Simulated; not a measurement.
# TaN: response to strain

Aim: deform TaN (equal xy, yz and zx engineering shear strains of -1 %) and compute stress, forces and field gradients with LAPW, PAW and all-electron datasets made for the crystal.

Computed with an electronic-structure code (DFT PBEsol, scalar-relativistic, unless a step's input says otherwise).

**1. The system as given**

The structure is hexagonal, space group P6_3/mmc (No. 194). Conventional cell: a = 3.048 Å, b = 3.048 Å, c = 4.918 Å, α = 90.00°, β = 90.00°, γ = 120.00°. Around Ta (site symmetry -3m) lie 6 N at 2.15 Å and 2 Ta at 2.46 Å. Around N (site symmetry -6m2) lie 6 Ta at 2.15 Å.

As a file:

```
CELL_PARAMETERS angstrom
3.04800 0.00000 0.00000
-1.52400 2.63965 0.00000
0.00000 0.00000 4.91800
ATOMIC_POSITIONS crystal
Ta 0.00000 0.00000 0.00000
Ta 0.00000 0.00000 0.50000
N 0.33333 0.66667 0.25000
N 0.66667 0.33333 0.75000
```

Atoms are numbered in the order of the input: Ta1, Ta2, N3, N4.

**2. The deformed structure**

Space group P6_3/mmc before, P-1 after.

**3. Full-potential LAPW**

Input file input.yaml:

```yaml
crystal:
  lattice:
    - [3.0480019786, -0.0152400099, -0.0152400099]
    - [-1.537199225, 2.6472671492, -0.0055782308]
    - [-0.02459, -0.02459, 4.918]
  atoms:
    - { symbol: Ta, position: [0.0, 0.0, 0.0] }
    - { symbol: Ta, position: [0.0, 0.0, 0.5] }
    - { symbol: "N", position: [0.3333333333, 0.6666666667, 0.25] }
    - { symbol: "N", position: [0.6666666667, 0.3333333333, 0.75] }
kpoints:
  mp_grid: { grid: [11, 11, 6] }
  band_path:
    path:
      - [0.0, 0.0, 0.0]
      - [0.0, 0.0, 0.5]
      - [-0.5, 0.5, 0.0]
      - [0.0, 0.0, 0.0]
      - [0.0, -0.5, 0.0]
      - [-0.5, 0.0, 0.5]
      - [0.0, 0.0, 0.0]
      - [-0.5, 0.0, 0.0]
      - [0.0, -0.5, 0.5]
    npoints: 5
scf:
  occupations: { method: fermi_dirac, width: 0.01 }
hamiltonian:
  xc: pbesol
  pseudopotentials: { kind: all_electron, lapw: { basis_error: 0.001 } }
output:
  forces: true
  stress: true
  eigenvalues: true
```

Command:

```console
dft run input.yaml --threads 1 --pin off --max-ram 4096MiB --backend cpu --events-out ev --progress --plain --runs-dir out
```

Output:

```text
LAPW: plane waves up to 10.111 Å⁻¹, error target 1.0e-3 eV per atom; small_component_spin mean_spin; N in spheres of 0.897 Å, 7 of its electrons in bands, Dirac shells []; Ta in spheres of 1.230 Å, 43 of its electrons in bands, Dirac shells []
Engine: dft
Pseudopotentials: kind: all_electron
Pseudopotential: Ta, LAPW, valence charge 43, Koelling and Harmon's equation, gaussian nucleus
Pseudopotential: N, LAPW, valence charge 7, Koelling and Harmon's equation, gaussian nucleus
Functional definition: PBEsol
  exchange = pbesol_x
  correlation = pbesol_c
Crystal: 4 atoms, lattice volume = 39.566 Å³
Basis set: ecut = 389.5176094450912 eV, 693 PW (Γ), exchange–correlation at level 2
Bands: 60, of which v1, the nominal top of the filled ones, is band 50 counted from 1 (49 counted from 0)
Symmetry: 2 space group operations
Space group: P-1 (ITA 2), of the structure as read, at distance tolerance 3.4e-5 Å
k-points: 364 of 726
Non-local potential: Ta, projectors of the file, none
Non-local potential: N, projectors of the file, none
Initial density: superposition of atomic densities (chi_scale 0.1, normalization cell, long waves kept (reshape's long-wave potential 0.00 eV rms))
Initial wavefunctions: plane waves of lowest kinetic energy (no species holds an atomic orbital)
Functional: x = pbesol(κ = 0.804, μ = 0.12345679012345678), c = pbesol(β = 0.046)
iter 1 solved again at ethr=7.22e-3 eV; its pass at ethr=1.00e-1 eV (dr2=7.22e0 eV) is discarded
SCF iter   1: F=—  HF=-851861.099872 eV  |F-HF|=—  |Δ(HF+E_count)|=         —  Δρ=1.27e-1  dr2=7.22e0  ethr=7.22e-3  ⟨swp⟩=2.0  Hψ=139558  notcnv=0
preconditioner: auto → Kerker (q_TF=auto, 3.184 Å⁻¹)  [metal: Δε(μ)=0.004 eV  Ē_g=23.573 eV  σ=0.010 eV  W_gap=0.11  n_scr=22 (ndim 8)  ℏωp=45.7 eV  f_vac=0.000  D(μ)=1.21/eV (n_scr^D=2)]
iter 2 solved again at ethr=5.19e-4 eV; its pass at ethr=7.22e-3 eV (dr2=5.19e-1 eV) is discarded
SCF iter   2: F=—  HF=-851858.255185 eV  |F-HF|=—  |Δ(HF+E_count)|=    2.84e0  Δρ=3.50e-2  dr2=5.19e-1  ethr=5.19e-4  ⟨swp⟩=2.0  Hψ=110896  notcnv=0
SCF iter   3: F=—  HF=-851858.163992 eV  |F-HF|=—  |Δ(HF+E_count)|=         —  Δρ=3.33e-2  dr2=5.32e-1  ethr=5.19e-4  ⟨swp⟩=2.0  Hψ=69160  notcnv=0
the basis was enlarged: its passes take 911.5 KiB over the memory plan, 1 of 1 planned eigensolver slots
SCF iter   4: F=—  HF=-851858.169360 eV  |F-HF|=—  |Δ(HF+E_count)|=   5.37e-3  Δρ=1.56e-2  dr2=1.19e-1  ethr=5.19e-4  ⟨swp⟩=2.0  Hψ=65829  notcnv=0
SCF iter   5: F=—  HF=-851858.044981 eV  |F-HF|=—  |Δ(HF+E_count)|=   1.24e-1  Δρ=3.98e-3  dr2=4.70e-3  ethr=1.19e-4  ⟨swp⟩=2.0  Hψ=69160  notcnv=0
SCF iter   6: F=—  HF=-851858.042808 eV  |F-HF|=—  |Δ(HF+E_count)|=   2.17e-3  Δρ=1.21e-3  dr2=4.00e-4  ethr=4.70e-6  ⟨swp⟩=2.0  Hψ=69153  notcnv=0
SCF iter   7: F=—  HF=-851858.042834 eV  |F-HF|=—  |Δ(HF+E_count)|=   2.58e-5  Δρ=4.40e-4  dr2=7.51e-5  ethr=4.00e-7  ⟨swp⟩=2.0  Hψ=65571  notcnv=0
SCF iter   8: F=—  HF=-851858.042846 eV  |F-HF|=—  |Δ(HF+E_count)|=   1.18e-5  Δρ=2.40e-4  dr2=4.25e-5  ethr=7.51e-8  ⟨swp⟩=2.0  Hψ=65570  notcnv=0
SCF iter   9: F=—  HF=-851858.042826 eV  |F-HF|=—  |Δ(HF+E_count)|=   2.03e-5  Δρ=7.16e-5  dr2=1.84e-6  ethr=4.25e-8  ⟨swp⟩=2.0  Hψ=65572  notcnv=0
SCF iter  10: F=—  HF=-851858.042826 eV  |F-HF|=—  |Δ(HF+E_count)|=   4.47e-8  Δρ=2.35e-5  dr2=2.25e-7  ethr=1.84e-9  ⟨swp⟩=2.0  Hψ=65587  notcnv=0
SCF iter  11: F=-851858.042825 eV  HF=-851858.042826 eV  |F-HF|=8.77e-8  |Δ(HF+E_count)|=   2.25e-8  Δρ=7.13e-6  dr2=2.36e-8  ethr=2.25e-10  ⟨swp⟩=2.0  Hψ=65572  notcnv=0
SCF 1 converged in 11 iterations: F = -851858.042825 eV  dr2 = 2.36e-8
NSCF: frozen V_eff on 41 k-points
SCF converged after 11 iterations
Free energy (F): -851858.042825 eV
Harris-Foulkes:  -851858.042826 eV  (|F-HF|=8.77e-8)
Internal energy: -851858.042212 eV  (E = F + TS)
E sigma→0 (E₀):  -851858.042519 eV
Entropy (-TS):   -0.000613 eV (-0.153 meV/atom)
Fermi energy:    28.464559 eV
--- Per-component energies (eV) ---
  E_band       = -9182.979177
  E_kinetic    = 950502.763406
  E_xc         = -17367.356519
  E_electrostatic = -1784993.449100  (all electrons and nuclei)
  E_smearing   = -0.000613  (= −TS)
  E_closure    = 0.000000  (closes the sum)
  E_atoms      = -851817.803311  (free atoms, spherical and without spin; not in F)
  Σ components = -851858.042825   (vs F -851858.042825, Δ=0.00e0)
  Basis errors (estimates in eV, not in F): energy 3.3e-4 per atom: plane waves 3.0e-4 (1.7e-4 summed), levels above the bands 0.0e0, relativity 3.7e-8, radial functions 3.7e-5, core shells 1.4e-6; eigenvalues (radial functions only) 2.8e-6; not estimated: angular momenta, meshes, grids; target (lapw.basis_error) 1.0e-3; muffin-tin radii N 0.897 Å, Ta 1.230 Å
--- Forces (eV/Å), atoms counted from 1 ---
  atom   1  Ta     0.00000000     0.00000000     0.00000000
  atom   2  Ta     0.00000000     0.00000000     0.00000000
  atom   3  N     -0.19514361     0.00267517    -0.00654253
  atom   4  N      0.19514361    -0.00267517     0.00654253
  max |Σ_I F_I| component: 0.00e0 eV/Å
--- Stress (GPa, compression-positive) ---
       21.050142       1.756048       2.528908
        1.756048      21.050353       2.485797
        2.528908       2.485797     101.639745
  P = ⅓ Tr σ = 47.9134 GPa (479.134 kbar)
--- Band table (eV; the first three rows and the last of 364) ---
  k-point 0: bands = ["-367.0660", "-367.0641", "-367.0631", "-367.0619", "-367.0275", "-367.0247", "-348.1871", "-348.1871", "-188.8526", "-188.8504", "-188.8497", "-188.8482", "-188.8251", "-188.8236", "-188.8225", "-188.8182", "-188.7958", "-188.7931", "-40.4272", "-40.1220", "-8.7195", "-6.8489", "-6.8357", "-6.4697", "-6.4566", "-5.6732", "7.8874", "7.9992", "8.0013", "8.0051", "8.0234", "8.0353", "8.0368", "8.0737", "8.0741", "8.0801", "8.0845", "8.1590", "8.1593", "8.1800", "9.5339", "13.0598", "18.3034", "20.5228", "20.5939", "23.1600", "24.8325", "24.8423", "24.9271", "26.5086", "26.6229", "27.7119", "27.8754", "31.2605", "32.7280", "33.4597", "33.4922", "35.0884", "35.9315", "36.0631"]
  k-point 1: bands = ["-367.0660", "-367.0641", "-367.0631", "-367.0619", "-367.0275", "-367.0247", "-348.1871", "-348.1871", "-188.8526", "-188.8504", "-188.8497", "-188.8482", "-188.8251", "-188.8236", "-188.8225", "-188.8182", "-188.7958", "-188.7931", "-40.4073", "-40.1430", "-8.5433", "-6.8243", "-6.8112", "-6.4959", "-6.4828", "-5.9143", "7.8984", "7.9996", "8.0049", "8.0069", "8.0273", "8.0418", "8.0432", "8.0692", "8.0696", "8.0802", "8.0843", "8.1492", "8.1493", "8.1617", "9.7401", "12.7198", "18.7448", "20.7025", "20.7748", "23.1297", "24.1961", "24.2671", "25.0033", "26.7450", "26.8578", "28.3460", "28.4942", "31.7159", "32.5209", "32.8522", "32.9070", "34.5413", "35.5015", "35.6250"]
  k-point 2: bands = ["-367.0660", "-367.0641", "-367.0631", "-367.0619", "-367.0275", "-367.0247", "-348.1871", "-348.1871", "-188.8526", "-188.8504", "-188.8497", "-188.8482", "-188.8251", "-188.8236", "-188.8225", "-188.8182", "-188.7958", "-188.7931", "-40.3525", "-40.1999", "-8.0461", "-6.7564", "-6.7440", "-6.5669", "-6.5536", "-6.5376", "7.9271", "7.9850", "8.0196", "8.0213", "8.0409", "8.0566", "8.0571", "8.0610", "8.0621", "8.0805", "8.0839", "8.1172", "8.1234", "8.1236", "10.2972", "11.9479", "19.8066", "21.2241", "21.2997", "22.3673", "23.0826", "23.1634", "26.2357", "27.4229", "27.5321", "29.0074", "29.1343", "30.9997", "32.2041", "32.2310", "32.8145", "34.0119", "34.3905", "34.5323"]
  k-point 363: bands = ["-367.0660", "-367.0641", "-367.0631", "-367.0619", "-367.0275", "-367.0247", "-348.1871", "-348.1871", "-188.8526", "-188.8504", "-188.8497", "-188.8482", "-188.8251", "-188.8236", "-188.8225", "-188.8182", "-188.7958", "-188.7931", "-40.3555", "-40.0956", "-8.3267", "-7.6385", "-7.1575", "-7.0576", "-6.6867", "-5.8111", "7.9456", "7.9958", "8.0155", "8.0275", "8.0330", "8.0415", "8.0478", "8.0546", "8.0582", "8.0666", "8.0828", "8.1291", "8.1446", "8.1792", "11.0511", "12.4966", "18.8423", "20.4418", "20.5415", "22.3915", "22.7049", "23.1608", "24.7785", "28.5774", "29.5029", "30.6899", "31.9597", "32.7061", "33.1686", "34.1035", "34.9208", "36.4550", "36.7504", "38.7578"]
```

Run time: 8.4 min. Hardware: 1 thread of AMD EPYC 7R43 (Zen 3), shared host; peak memory 2.6 GiB.

Read from it: pressure 47.91 GPa; no gap; largest force 0.195 eV/Å.

**4. PAW on the default files**

Input file input.yaml:

```yaml
crystal:
  lattice:
    - [3.0480019786, -0.0152400099, -0.0152400099]
    - [-1.537199225, 2.6472671492, -0.0055782308]
    - [-0.02459, -0.02459, 4.918]
  atoms:
    - { symbol: Ta, position: [0.0, 0.0, 0.0] }
    - { symbol: Ta, position: [0.0, 0.0, 0.5] }
    - { symbol: "N", position: [0.3333333333, 0.6666666667, 0.25] }
    - { symbol: "N", position: [0.6666666667, 0.3333333333, 0.75] }
kpoints:
  mp_grid: { grid: [11, 11, 6] }
scf:
  occupations: { method: fermi_dirac, width: 0.01 }
hamiltonian:
  xc: pbesol
  pseudopotentials: { kind: paw }
output:
  forces: true
  stress: true
  eigenvalues: true
  efg: { contact_densities: true }
  write_density: true
  write_potential: true
  elf: true
  volumetric_format: npy
```

Command:

```console
dft run input.yaml --threads 1 --pin off --max-ram 4096MiB --backend cpu --events-out ev --progress --plain --runs-dir out
```

Output:

```text
Ta: output.efg is read without spin–orbit coupling, which moves field gradients at and beside such atoms by some per cent and up to a factor of two; PAW files take it under magnetization.noncollinear and magnetization.spin_orbit
Engine: dft
Pseudopotentials: kind: paw
Pseudopotential: Ta, paw, valence charge 13, recommended cutoff 420 eV (normal)
Pseudopotential: N, paw, valence charge 5, recommended cutoff 420 eV (normal)
Functional definition: PBEsol
  exchange = pbesol_x
  correlation = pbesol_c
Crystal: 4 atoms, lattice volume = 39.566 Å³
Basis set: ecut = 420 eV, 769 PW (Γ), exchange–correlation on 48×48×72 points (8 copies of the dense FFT grid, shifted against one another)
Bands: 22, of which v1, the nominal top of the filled ones, is band 18 counted from 1 (17 counted from 0)
Symmetry: 2 space group operations
Space group: P-1 (ITA 2), of the structure as read, at distance tolerance 3.4e-5 Å
k-points: 364 of 726
Non-local potential: Ta, projectors of the file, l = 0: 3, l = 1: 2, l = 2: 2, l = 3: 1
Non-local potential: N, projectors of the file, l = 0: 2, l = 1: 2, l = 2: 1
PAW form: soft (Blöchl's): semilocal exchange-correlation on the pseudo side does not see the compensation charge
PAW frozen core: Ta, regenerated for the run's functional, and the local potential with it (the file was generated under x = pbe(κ = 0.804, μ = 0.2195149727645171), c = pbe(β = 0.06672455060314922))
PAW frozen core: N, regenerated for the run's functional, and the local potential with it (the file was generated under x = pbe(κ = 0.804, μ = 0.2195149727645171), c = pbe(β = 0.06672455060314922))
PAW one-centre angular grid: Ta, 590 points (default); XC on 64 Gauss nodes
PAW one-centre angular grid: N, 110 points (default); XC on 64 Gauss nodes
Initial density: superposition of atomic densities (neutral atoms: chi_scale 0, normalization atom), corrected by the library's trained network
Initial wavefunctions: pseudopotential atomic-orbital guess
Functional: x = pbesol(κ = 0.804, μ = 0.12345679012345678), c = pbesol(β = 0.046)
SCF iter   1: F=—  HF=-20372.045963 eV  |F-HF|=—  |Δ(HF+E_count)|=         —  Δρ=2.07e-2  dr2=9.95e-2  ethr=1.77e-3  ⟨swp⟩=6.0  Hψ=37861  notcnv=0
preconditioner: auto → Kerker (q_TF=auto, 2.686 Å⁻¹)  [metal: Δε(μ)=0.007 eV  Ē_g=9.933 eV  σ=0.010 eV  W_gap=0.16  n_scr=10 (ndim 8)  ℏωp=26.4 eV  f_vac=0.000  D(μ)=2.03/eV (n_scr^D=22)]
SCF iter   2: F=—  HF=-20372.022745 eV  |F-HF|=—  |Δ(HF+E_count)|=   2.32e-2  Δρ=9.20e-3  dr2=1.55e-2  ethr=2.76e-4  ⟨swp⟩=2.0  Hψ=12344  notcnv=0  defer=9
SCF iter   3: F=—  HF=-20372.018785 eV  |F-HF|=—  |Δ(HF+E_count)|=   3.96e-3  Δρ=3.26e-3  dr2=2.03e-3  ethr=4.31e-5  ⟨swp⟩=2.0  Hψ=9373  notcnv=0  defer=27
SCF iter   4: F=—  HF=-20372.018315 eV  |F-HF|=—  |Δ(HF+E_count)|=   4.70e-4  Δρ=3.15e-4  dr2=1.59e-5  ethr=5.64e-6  ⟨swp⟩=2.8  Hψ=15192  notcnv=0  defer=27
SCF iter   5: F=—  HF=-20372.018336 eV  |F-HF|=—  |Δ(HF+E_count)|=   2.17e-5  Δρ=6.74e-5  dr2=2.24e-6  ethr=4.41e-8  ⟨swp⟩=2.0  Hψ=11486  notcnv=0  defer=27
SCF iter   6: F=—  HF=-20372.018336 eV  |F-HF|=—  |Δ(HF+E_count)|=   3.24e-7  Δρ=2.18e-5  dr2=1.92e-7  ethr=6.22e-9  ⟨swp⟩=2.4  Hψ=10954  notcnv=0  defer=27
SCF iter   7: F=-20372.018336 eV  HF=-20372.018336 eV  |F-HF|=8.52e-9  |Δ(HF+E_count)|=   3.32e-8  Δρ=7.54e-6  dr2=1.75e-8  ethr=2.78e-10  ⟨swp⟩=9.2  Hψ=50586  notcnv=0
SCF 1 converged in 7 iterations: F = -20372.018336 eV  dr2 = 1.75e-8
SCF converged after 7 iterations
Free energy (F): -20372.018336 eV
Harris-Foulkes:  -20372.018336 eV  (|F-HF|=8.52e-9)
Internal energy: -20372.017722 eV  (E = F + TS)
E sigma→0 (E₀):  -20372.018029 eV
Entropy (-TS):   -0.000614 eV (-0.153 meV/atom)
Fermi energy:    22.796250 eV
--- Per-component energies (eV) ---
  E_band       = -38.241068
  E_kinetic    = 1019.879132
  E_local      = -1153.349400  (includes V_loc(G=0)·N_el)
  E_nonlocal   = 130.781642
  E_hartree    = 404.387022
  E_xc         = -561.201590
  E_vxc        = -570.335691  (∫ρ·V_xc dr)
  E_paw        = -16794.347053  (= ΣΔE_a)
  E_vpaw       = -273.992191  (= ΣTr[D̂ρ^β])
  E_aug_tail   = 0.000554  (compensation charges beyond the density's cutoff)
  E_ewald      = -3418.651520
  E_core_change = 0.483491  (= ΣΔE_core)
  E_smearing   = -0.000614  (= −TS)
  E_closure    = 0.000000  (closes the sum)
  Σ components = -20372.018336   (vs F -20372.018336, Δ=0.00e0)
--- Forces (eV/Å), atoms counted from 1 ---
  atom   1  Ta     0.00000000     0.00000000     0.00000000
  atom   2  Ta     0.00000000     0.00000000     0.00000000
  atom   3  N     -0.19723797     0.00254185    -0.00661238
  atom   4  N      0.19723797    -0.00254185     0.00661238
  max |Σ_I F_I| component: 0.00e0 eV/Å
--- Stress (GPa, compression-positive) ---
       21.516374       1.755909       2.552695
        1.755909      21.508313       2.512295
        2.552696       2.512297     102.524506
  P = ⅓ Tr σ = 48.5164 GPa (485.164 kbar)
--- PAW observables at the nuclei: V_zz in 10²¹ V/m², potentials from the cell's mean, atoms counted from 1 ---
  atom   1  Ta V_zz =   -19.569032   η = 0.2120   by run symmetry: allowed
            electrostatic potential = -14504.545171 V   contact ρ = 8144147.988297 e/Å³
  atom   2  Ta V_zz =   -20.167695   η = 0.3120   by run symmetry: allowed
            electrostatic potential = -14504.542167 V   contact ρ = 8144148.158643 e/Å³
  atom   3  N  V_zz =    +0.673885   η = 0.3984   by run symmetry: allowed
            electrostatic potential = -531.731831 V   contact ρ = 1403.725364 e/Å³
  atom   4  N  V_zz =    +0.673885   η = 0.3984   by run symmetry: allowed
            electrostatic potential = -531.731831 V   contact ρ = 1403.725364 e/Å³
--- Band table (eV; the first three rows and the last of 364) ---
  k-point 0: bands = ["-46.0269", "-45.7200", "-14.3402", "-12.4664", "-12.4530", "-12.0880", "-12.0747", "-11.2733", "3.8620", "7.2893", "12.6308", "14.8454", "14.9167", "17.4862", "19.1385", "19.1501", "19.2346", "20.8425", "20.9569", "22.0504", "22.2142", "25.5842"]
  k-point 1: bands = ["-46.0067", "-45.7409", "-14.1648", "-12.4421", "-12.4287", "-12.1144", "-12.1011", "-11.5188", "4.0629", "6.9602", "13.0667", "15.0236", "15.0961", "17.4522", "18.5052", "18.5764", "19.3151", "21.0787", "21.1916", "22.6819", "22.8305", "26.0403"]
  k-point 2: bands = ["-45.9513", "-45.7978", "-13.6684", "-12.3749", "-12.3623", "-12.1858", "-12.1723", "-12.1512", "4.6054", "6.2107", "14.1217", "15.5418", "15.6175", "16.6830", "17.3939", "17.4750", "20.5549", "21.7562", "21.8655", "23.3415", "23.4688", "25.3340"]
  k-point 363: bands = ["-45.9544", "-45.6931", "-13.9427", "-13.2627", "-12.7772", "-12.6768", "-12.3049", "-11.4168", "5.3481", "6.7526", "13.1596", "14.7627", "14.8609", "16.7101", "17.0193", "17.4784", "19.0998", "22.9100", "23.8361", "25.0269", "26.3011", "27.0507"]
```

Run time: 24 s. Hardware: 1 thread of AMD EPYC 7R43 (Zen 3), shared host; peak memory 0.62 GiB.

In short: pressure 48.52 GPa; no gap; largest force 0.197 eV/Å; Vzz Ta1 -19.57 (η = 0.21), Ta2 -20.17 (η = 0.31), N3 0.67 (η = 0.40) (10²¹ V/m²).

Density in a lattice plane of the grid's cell (edges 3.05 and 4.92 Å, at 0.000 of the third edge), which holds Ta.

Ten even steps from ' ' (0.25 e/Å³) to '@' (4.40 e/Å³):
```
@@@@@@++..          ::++@@@@
@@%%**--..          ..--**%%
++==::..              ..::==
....                      ..
                            
....                      ..
++==::..              ..::==
@@@@**--..          ..--**%%
@@@@@@++::          ..++@@@@
##@@@@**::          ::**@@@@
@@@@@@++..          ::++@@@@
@@%%**--..          ..--**@@
++==::..              ..::==
....                      ..
                            
....                      ..
++==::..              ..::==
@@%%**--..          ..--**%%
@@@@@@++::          ..++@@@@
**%%@@**::          ::**@@%%
```
Columns run along the first of these edges and rows up along the second, over one cell in 14 and 20 even steps from the bottom left corner. Atoms in the plane (fractional): Ta at (0.00, 0.00), Ta at (0.00, 0.50).

ELF in the same plane.

Ten even steps from ' ' (0.00) to '@' (0.71):
```
--++@@@@++::::--::::++@@@@++
@@@@@@**--::--==--::--**@@@@
@@%%**--::==****++--::--**%%
++==----==**%%%%##**==----==
==----==++##%%@@%%##++==--==
++++----==**%%%%%%**==----++
@@%%**--::==******==::--**%%
@@@@@@**--::--==--::--**@@@@
--++@@@@++::::--::::++@@@@++
  --%%@@**::::--::::**@@%%--
--++@@@@++::::--::::++@@@@++
@@@@@@**--::--==--::--**@@@@
@@%%**--::==******==::--**%%
++++----==**%%%%%%**==----++
====--==++##%%@@%%##++==----
++==----==**##%%%%**==----==
@@%%**--::--++****==::--**%%
@@@@@@**--::--==--::--**@@@@
--++@@@@++::::--::::++@@@@++
  ::%%@@**::::--::::**@@%%::
```
Columns run along the first of these edges and rows up along the second, over one cell in 14 and 20 even steps from the bottom left corner. Atoms in the plane (fractional): Ta at (0.00, 0.00), Ta at (0.00, 0.50).

Both are smooth fields of the valence electrons: close to the nuclei they are not physical.

The highest ELF values outside the cores: 0.82 in the shell around N, 0.6 Å from N.

(Part 1 of 2 ends here.)
